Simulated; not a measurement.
Geometry optimisation, DFT PBE-D3(BJ), scalar-relativistic, plane waves, PAW.

Input:

```yaml
accuracy: low
crystal:
  lattice:
    - [7.683438, 0.0, 0.0]
    - [-3.841719, 6.654052, 0.0]
    - [0.0, 0.0, 16.534293]
  atoms:
    - { symbol: Ga, position: [0.3333333, 0.1666667, 0.2519894] }
    - { symbol: Ga, position: [0.1666667, 0.3333333, 0.0604804] }
    - { symbol: P, position: [0.3333333, 0.1666667, 0.3951964] }
    - { symbol: P, position: [0.1666667, 0.3333333, 0.2036874] }
    - { symbol: Ga, position: [0.3333333, 0.6666667, 0.2519894] }
    - { symbol: Ga, position: [0.1666667, 0.8333333, 0.0604804] }
    - { symbol: P, position: [0.3333333, 0.6666667, 0.3951964] }
    - { symbol: P, position: [0.1666667, 0.8333333, 0.2036874] }
    - { symbol: Ga, position: [0.8333333, 0.1666667, 0.2519894] }
    - { symbol: Ga, position: [0.6666667, 0.3333333, 0.0604804] }
    - { symbol: P, position: [0.8333333, 0.1666667, 0.3951964] }
    - { symbol: P, position: [0.6666667, 0.3333333, 0.2036874] }
    - { symbol: Ga, position: [0.8333333, 0.6666667, 0.2519894] }
    - { symbol: Ga, position: [0.6666667, 0.8333333, 0.0604804] }
    - { symbol: P, position: [0.8333333, 0.6666667, 0.3951964] }
    - { symbol: P, position: [0.6666667, 0.8333333, 0.2036874] }
    - { symbol: B, position: [0.8253783, 0.6781039, 0.5615174] }
    - { symbol: Cl, position: [1.0795334, 0.7519036, 0.5773028] }
    - { symbol: Cl, position: [0.751577, 0.858453, 0.5773028] }
    - { symbol: Cl, position: [0.6450244, 0.4239552, 0.5773028] }
basis:
  ecutwfc: 420.0
kpoints:
  mp_grid: { grid: [3, 3, 1] }
hamiltonian:
  xc: pbe
  dispersion: d3bj
  pseudopotentials: { kind: paw, paw: { folder: soft_1 } }
scf:
  occupations: { method: fermi_dirac, width: 0.1 }
  lower_state_search: "off"
relax:
  f_tol: 0.08
  max_steps: 25
  adjacent_minimum: "off"
  constraints: [{ sites: [1, 5, 9, 13] }]
```

Launched with:

```bash
$ dft run input.yaml --threads 4 --pin off --max-ram 10240MiB --backend cpu --events-out ev --progress --plain --runs-dir out
```

Question: Where does it end, and by what steps?

Answer: It did not converge within its limit. Limits of this set-up: coarse k mesh, thin slab, slab without dipole correction, a typed lattice constant that wasn't relaxed here, low accuracy level. After 24 steps the energy has fallen by 6.765 eV; P7 moved furthest, 1.50 Å. Joined: P3–P7 (3.84 → 2.14 Å), P7–P11 (3.84 → 2.25 Å), P8–P15 (3.87 → 2.40 Å), P11–P15 (3.84 → 2.18 Å).

| step | energy less start (eV) | largest force component (eV/Å) | accepted |
| --- | --- | --- | --- |
| 0 | 0.0000 | 0.775 | yes |
| 1 | -0.1154 | 0.606 | yes |
| 2 | -0.2915 | 0.399 | yes |
| 3 | -0.5760 | 0.912 | yes |
| 4 | -1.0609 | 1.351 | yes |
| 5 | -1.7715 | 1.824 | yes |
| 6 | -2.5469 | 2.123 | yes |
| 7 | -3.6044 | 2.436 | yes |
| 8 | -4.7509 | 1.807 | yes |
| 9 | -5.4705 | 1.957 | yes |
| 10 | -5.9546 | 1.495 | yes |
| 11 | -6.1262 | 1.182 | yes |
| 12 | -6.2685 | 0.334 | yes |
| 13 | -5.8671 | 2.457 | no |
| 14 | -6.3050 | 0.393 | yes |
| 15 | -6.3160 | 0.347 | yes |
| 16 | -6.3381 | 0.334 | yes |
| 17 | -6.3500 | 0.327 | yes |
| 18 | -6.3981 | 0.386 | yes |
| 19 | -6.4114 | 0.524 | yes |
| 20 | -6.5524 | 0.408 | yes |
| 21 | -6.6547 | 0.255 | yes |
| 22 | -6.6358 | 1.259 | no |
| 23 | -6.7157 | 0.208 | yes |
| 24 | -6.7652 | 0.219 | yes |

```xyz
20
Lattice="7.6834 0.0000 0.0000 -3.8417 6.6541 0.0000 0.0000 0.0000 16.5343" Properties=species:S:1:pos:R:3
Ga 1.401 0.405 4.326
Ga 0.000 2.218 1.000
P 1.647 1.590 6.343
P -0.384 1.479 3.171
Ga -0.166 3.703 4.088
Ga -1.921 5.545 1.000
P -0.009 2.941 6.373
P -2.273 4.759 3.678
Ga 5.374 0.683 4.312
Ga 3.842 2.218 1.000
P 5.617 2.038 6.314
P 3.359 1.341 3.221
Ga 3.210 3.494 4.173
Ga 1.921 5.545 1.000
P 4.748 3.976 5.843
P 1.641 5.064 3.495
B 3.862 4.778 9.362
Cl 5.532 5.205 9.656
Cl 2.750 5.972 8.754
Cl 3.327 3.132 9.618
```

The run took 3.7 min on 4 threads of Intel(R) Xeon(R) Platinum 8259CL CPU @ 2.50GHz (Skylake/Cascade Lake), on a shared host, peak memory 2 GiB.
